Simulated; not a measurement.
# Pd3PtSe8: a closer look at a trial structure, part 3 of 3

Aim: for this structure of Pd3PtSe8, see whether it has a gap, which orbitals make up the states near it and how charge is shared, tighten the relaxation and test it by its phonons.

DFT PBE, scalar-relativistic, plane waves, PAW. The steps go on from the part before.

## (4) Force constants and dispersion

Contents of input.yaml:

```yaml
crystal:
  lattice:
    - [3.7986553186, 0.0, 0.0]
    - [-1.8993276593, 3.2897320061, 0.0]
    - [0.0, 0.0, 20.069019321]
  atoms:
    - { symbol: Pd, position: [0.0, 0.0, 0.7457778951] }
    - { symbol: Pd, position: [0.0, 0.0, 0.2542221049] }
    - { symbol: Pd, position: [0.0, 0.0, 0.5] }
    - { symbol: Pt, position: [0.0, 0.0, 0.0] }
    - { symbol: Se, position: [0.6666666667, 0.3333333333, 0.9357816385] }
    - { symbol: Se, position: [0.6666666667, 0.3333333333, 0.1903245201] }
    - { symbol: Se, position: [0.6666666667, 0.3333333333, 0.4353785236] }
    - { symbol: Se, position: [0.6666666667, 0.3333333333, 0.681102779] }
    - { symbol: Se, position: [0.3333333333, 0.6666666667, 0.8096754799] }
    - { symbol: Se, position: [0.3333333333, 0.6666666667, 0.0642183615] }
    - { symbol: Se, position: [0.3333333333, 0.6666666667, 0.318897221] }
    - { symbol: Se, position: [0.3333333333, 0.6666666667, 0.5646214764] }
basis:
  ecutwfc: 420
kpoints:
  mp_grid: { grid: [12, 12, 2] }
hamiltonian:
  xc: pbe
scf:
  occupations: { method: fermi_dirac, width: 0.15 }
output:
  eigenvalues: true
phonons:
  method: dfpt
  qmesh: [2, 2, 1]
  temperatures: { t_max: 1000, t_step: 100 }
  qpath:
    path:
      - [[0.0, 0.0, 0.0], [0.5, 0.0, 0.0], [0.33333333, 0.33333333, 0.0], [0.0, 0.0, 0.0], [0.0, 0.0, 0.5], [0.5, 0.0, 0.5], [0.33333333, 0.33333333, 0.5], [0.0, 0.0, 0.5]]
      - [[0.5, 0.0, 0.5], [0.5, 0.0, 0.0]]
      - [[0.33333333, 0.33333333, 0.5], [0.33333333, 0.33333333, 0.0]]
    npoints: 8
```

Run with:

```console
$ dft run input.yaml --threads 4 --pin off --max-ram 8192MiB --backend cpu --events-out ev --progress --plain --runs-dir out
```

What it wrote:

```text
Warning: RAYON_NUM_THREADS=4 ignored (pool sized by the plan → 4); use --threads N
band count auto-derived: 122 (N_el = 200.0; filled up to band 100; 120 by the electrons, moments and atoms)
Engine: dft, x86_64-unknown-linux-gnu
Pseudopotentials: kind: paw
Pseudopotential: Pd, paw, valence charge 18, recommended cutoff 420 eV (normal), Pd.paw
Pseudopotential: Pt, paw, valence charge 18, recommended cutoff 420 eV (normal), Pt.paw
Pseudopotential: Se, paw, valence charge 16, recommended cutoff 420 eV (normal), Se.paw
Functional definition: PBE
  parameter kappa = 0.804
  parameter beta = 0.06672455060314922
  exchange = pbe_x(kappa = kappa, mu = beta*pi^2/3)
  correlation = pbe_c(beta = beta)
Crystal: 12 atoms, lattice volume = 250.794 Å³
Basis set: ecut = 420 eV, 4927 PW (Γ), exchange–correlation on 54×54×270 points (8 copies of the dense FFT grid, shifted against one another)
Bands: 122, of which v1, the nominal top of the filled ones, is band 100 counted from 1 (99 counted from 0)
Symmetry: 12 space group operations
k-points: 38 of 288
Non-local potential: Pd, projectors of the file, l = 0: 2, l = 1: 2, l = 2: 2, l = 3: 1
Non-local potential: Pt, projectors of the file, l = 0: 3, l = 1: 2, l = 2: 2, l = 3: 1
Non-local potential: Se, projectors of the file, l = 0: 2, l = 1: 2, l = 2: 3, l = 3: 1
PAW form: soft (Blöchl's): semilocal exchange-correlation on the pseudo side does not see the compensation charge
PAW one-centre angular grid: Pd, 590 points (default); XC on 64 Gauss nodes
PAW one-centre angular grid: Pt, 590 points (default); XC on 64 Gauss nodes
PAW one-centre angular grid: Se, 590 points (default); XC on 64 Gauss nodes
Initial density: superposition of atomic densities (neutral atoms: chi_scale 0, normalization atom), corrected by the library's trained network
Initial wavefunctions: pseudopotential atomic-orbital guess
Functional: x = pbe(κ = 0.804, μ = 0.2195149727645171), c = pbe(β = 0.06672455060314922)
SCF iter   1: F=—  HF=-77198.023645 eV  |F-HF|=—  |Δ(HF+E_count)|=         —  Δρ=2.14e-3  dr2=2.21e-2  ethr=1.77e-3  ⟨swp⟩=5.0  Hψ=15966  notcnv=0  defer=73
preconditioner: auto → LDOS  [metal: Δε(μ)=0.053 eV  Ē_g=10.103 eV  σ=0.150 eV  W_gap=0.09  n_scr=82 (ndim 8)  ℏωp=22.0 eV  f_vac=0.036  D(μ)=4.53/eV (n_scr^D=10)  β→1.0]
SCF iter   2: F=—  HF=-77198.028324 eV  |F-HF|=—  |Δ(HF+E_count)|=   4.68e-3  Δρ=1.11e-3  dr2=6.29e-3  ethr=1.11e-5  ⟨swp⟩=2.0  Hψ=7034  notcnv=0  defer=117
SCF iter   3: F=—  HF=-77198.027650 eV  |F-HF|=—  |Δ(HF+E_count)|=   6.74e-4  Δρ=2.11e-4  dr2=2.08e-4  ethr=3.14e-6  ⟨swp⟩=2.0  Hψ=5552  notcnv=0  defer=117
SCF iter   4: F=—  HF=-77198.027662 eV  |F-HF|=—  |Δ(HF+E_count)|=   1.21e-5  Δρ=5.48e-5  dr2=8.67e-6  ethr=1.04e-7  ⟨swp⟩=2.0  Hψ=5939  notcnv=0  defer=117
SCF iter   5: F=—  HF=-77198.027812 eV  |F-HF|=—  |Δ(HF+E_count)|=   1.50e-4  Δρ=1.53e-5  dr2=7.42e-7  ethr=4.34e-9  ⟨swp⟩=2.0  Hψ=7452  notcnv=0  defer=117
SCF iter   6: F=—  HF=-77198.027812 eV  |F-HF|=—  |Δ(HF+E_count)|=   2.94e-7  Δρ=3.43e-6  dr2=3.64e-8  ethr=3.71e-10  ⟨swp⟩=2.0  Hψ=6035  notcnv=0  defer=117
SCF iter   7: F=—  HF=-77198.027812 eV  |F-HF|=—  |Δ(HF+E_count)|=   2.66e-8  Δρ=1.07e-6  dr2=3.59e-9  ethr=1.82e-11  ⟨swp⟩=2.0  Hψ=7528  notcnv=0  defer=117
SCF iter   8: F=—  HF=-77198.027812 eV  |F-HF|=—  |Δ(HF+E_count)|=    0.00e0  Δρ=2.36e-7  dr2=1.36e-10  ethr=1.80e-12  ⟨swp⟩=2.0  Hψ=6851  notcnv=0  defer=117
SCF iter   9: F=-77198.027812 eV  HF=-77198.027812 eV  |F-HF|=0.00e0  |Δ(HF+E_count)|=  1.16e-10  Δρ=5.95e-8  dr2=8.56e-12  ethr=1.00e-12  ⟨swp⟩=10.2  Hψ=23830  notcnv=0
SCF 1 converged in 9 iterations: F = -77198.027812 eV  dr2 = 8.56e-12
phonons: the bands overlap, so this run is a metal and interpolates without the dipole-dipole term. If the crystal is really an insulator or semiconductor, its LO-TO splitting is missing
NSCF: frozen V_eff on 38 k-points
NSCF: frozen V_eff on 86 k-points
DFPT response loops at q = (0, 0, 0) (fractional): preconditioner auto → Kerker (q_TF=auto, 2.627 Å⁻¹) (partly filled bands, converged f_vac=0.034); β = 1.00, the filter's whole step (`scf.mixing.beta` (0.50) is not read by the response loops under this deck's `scf.mixing.preconditioner`; to damp them name `kerker` or `kerker_dos`, under which they read `scf.mixing.beta`, and type it under 1.00, their step now; both keys bind the ground state too); Broyden in place of MSR1
NSCF: frozen V_eff on 172 k-points
DFPT response loops at q = (0, -0.5, 0) (fractional): mixed as the last ones told, above
```

Run time: 69 min. Hardware: 4 threads of Intel Xeon at 2.50GHz (Skylake/Cascade Lake), shared host.

The run hit its time limit, so its numbers aren't used.

## (5) Phonons at the zone centre

input.yaml: that of step 4 with these lines changed.

```diff
@@ -30,9 +30 @@
   method: dfpt
-  qmesh: [2, 2, 1]
-  temperatures: { t_max: 1000, t_step: 100 }
-  qpath:
-    path:
-      - [[0.0, 0.0, 0.0], [0.5, 0.0, 0.0], [0.33333333, 0.33333333, 0.0], [0.0, 0.0, 0.0], [0.0, 0.0, 0.5], [0.5, 0.0, 0.5], [0.33333333, 0.33333333, 0.5], [0.0, 0.0, 0.5]]
-      - [[0.5, 0.0, 0.5], [0.5, 0.0, 0.0]]
-      - [[0.33333333, 0.33333333, 0.5], [0.33333333, 0.33333333, 0.0]]
-    npoints: 8
```

Run with:

```console
$ dft run input.yaml --threads 4 --pin off --max-ram 8192MiB --backend cpu --events-out ev --progress --plain --runs-dir out
```

What it wrote:

```text
Warning: RAYON_NUM_THREADS=4 ignored (pool sized by the plan → 4); use --threads N
band count auto-derived: 122 (N_el = 200.0; filled up to band 100; 120 by the electrons, moments and atoms)
[... 10 set-up lines as earlier in the session ...]
Crystal: 12 atoms, lattice volume = 250.794 Å³
Basis set: ecut = 420 eV, 4927 PW (Γ), exchange–correlation on 54×54×270 points (8 copies of the dense FFT grid, shifted against one another)
Bands: 122, of which v1, the nominal top of the filled ones, is band 100 counted from 1 (99 counted from 0)
[... 1 set-up line as earlier in the session ...]
k-points: 86 of 288 (irreducible under 2 space group operations, time reversal used)
[... 10 set-up lines as earlier in the session ...]
SCF iter   1: F=—  HF=-77198.023591 eV  |F-HF|=—  |Δ(HF+E_count)|=         —  Δρ=2.14e-3  dr2=2.22e-2  ethr=1.77e-3  ⟨swp⟩=5.0  Hψ=36145  notcnv=0  defer=167
preconditioner: auto → LDOS  [metal: Δε(μ)=0.053 eV  Ē_g=10.103 eV  σ=0.150 eV  W_gap=0.09  n_scr=82 (ndim 8)  ℏωp=22.0 eV  f_vac=0.036  D(μ)=4.53/eV (n_scr^D=10)  β→1.0]
SCF iter   2: F=—  HF=-77198.028326 eV  |F-HF|=—  |Δ(HF+E_count)|=   4.74e-3  Δρ=1.11e-3  dr2=6.29e-3  ethr=1.11e-5  ⟨swp⟩=2.0  Hψ=15930  notcnv=0  defer=258
SCF iter   3: F=—  HF=-77198.027654 eV  |F-HF|=—  |Δ(HF+E_count)|=   6.72e-4  Δρ=2.11e-4  dr2=2.08e-4  ethr=3.14e-6  ⟨swp⟩=2.0  Hψ=12586  notcnv=0  defer=258
SCF iter   4: F=—  HF=-77198.027659 eV  |F-HF|=—  |Δ(HF+E_count)|=   5.21e-6  Δρ=5.49e-5  dr2=8.65e-6  ethr=1.04e-7  ⟨swp⟩=2.0  Hψ=13461  notcnv=0  defer=258
SCF iter   5: F=—  HF=-77198.027812 eV  |F-HF|=—  |Δ(HF+E_count)|=   1.52e-4  Δρ=1.53e-5  dr2=7.43e-7  ethr=4.33e-9  ⟨swp⟩=2.0  Hψ=16874  notcnv=0  defer=258
SCF iter   6: F=—  HF=-77198.027812 eV  |F-HF|=—  |Δ(HF+E_count)|=   2.90e-7  Δρ=3.43e-6  dr2=3.61e-8  ethr=3.71e-10  ⟨swp⟩=2.0  Hψ=13674  notcnv=0  defer=258
SCF iter   7: F=—  HF=-77198.027812 eV  |F-HF|=—  |Δ(HF+E_count)|=   2.68e-8  Δρ=1.07e-6  dr2=3.63e-9  ethr=1.81e-11  ⟨swp⟩=2.0  Hψ=17155  notcnv=0  defer=258
SCF iter   8: F=—  HF=-77198.027812 eV  |F-HF|=—  |Δ(HF+E_count)|=  2.91e-11  Δρ=2.37e-7  dr2=1.38e-10  ethr=1.81e-12  ⟨swp⟩=2.0  Hψ=15505  notcnv=0  defer=258
SCF iter   9: F=-77198.027812 eV  HF=-77198.027812 eV  |F-HF|=2.91e-11  |Δ(HF+E_count)|=  7.28e-11  Δρ=5.96e-8  dr2=8.65e-12  ethr=1.00e-12  ⟨swp⟩=10.2  Hψ=53804  notcnv=0
SCF 1 converged in 9 iterations: F = -77198.027812 eV  dr2 = 8.65e-12
DFPT response loops at Γ: preconditioner auto → Kerker (q_TF=auto, 2.627 Å⁻¹) (partly filled bands, converged f_vac=0.034); β = 1.00, the filter's whole step (`scf.mixing.beta` (0.50) is not read by the response loops under this deck's `scf.mixing.preconditioner`; to damp them name `kerker` or `kerker_dos`, under which they read `scf.mixing.beta`, and type it under 1.00, their step now; both keys bind the ground state too); Broyden in place of MSR1
the response loops of the zone centre start from zero, take more passes and end by a threshold: the memory limit or budget leaves too little room for the subspace of the ground state's own states beside the solves, or none could be made (phonons.method)
```

It took 23 min on 4 threads of Intel Xeon at 2.50GHz (Skylake/Cascade Lake), shared host.

Time ran out before the run ended; nothing from it is used below.

## (6) What came out

What follows sums up all 3 parts.

| quantity | value |
| --- | --- |
| gap | none (metal) |
| states at the Fermi level | 5.85 per eV per cell |

What this shows: Bands cross the Fermi level: a metal at this level of theory. Of the projected weight within 0.25 eV of the Fermi level, the largest part is Se 4p (70 %) and Pd 4d (22 %). These runs have no spin-orbit coupling; with Pt it would split and shift bands.
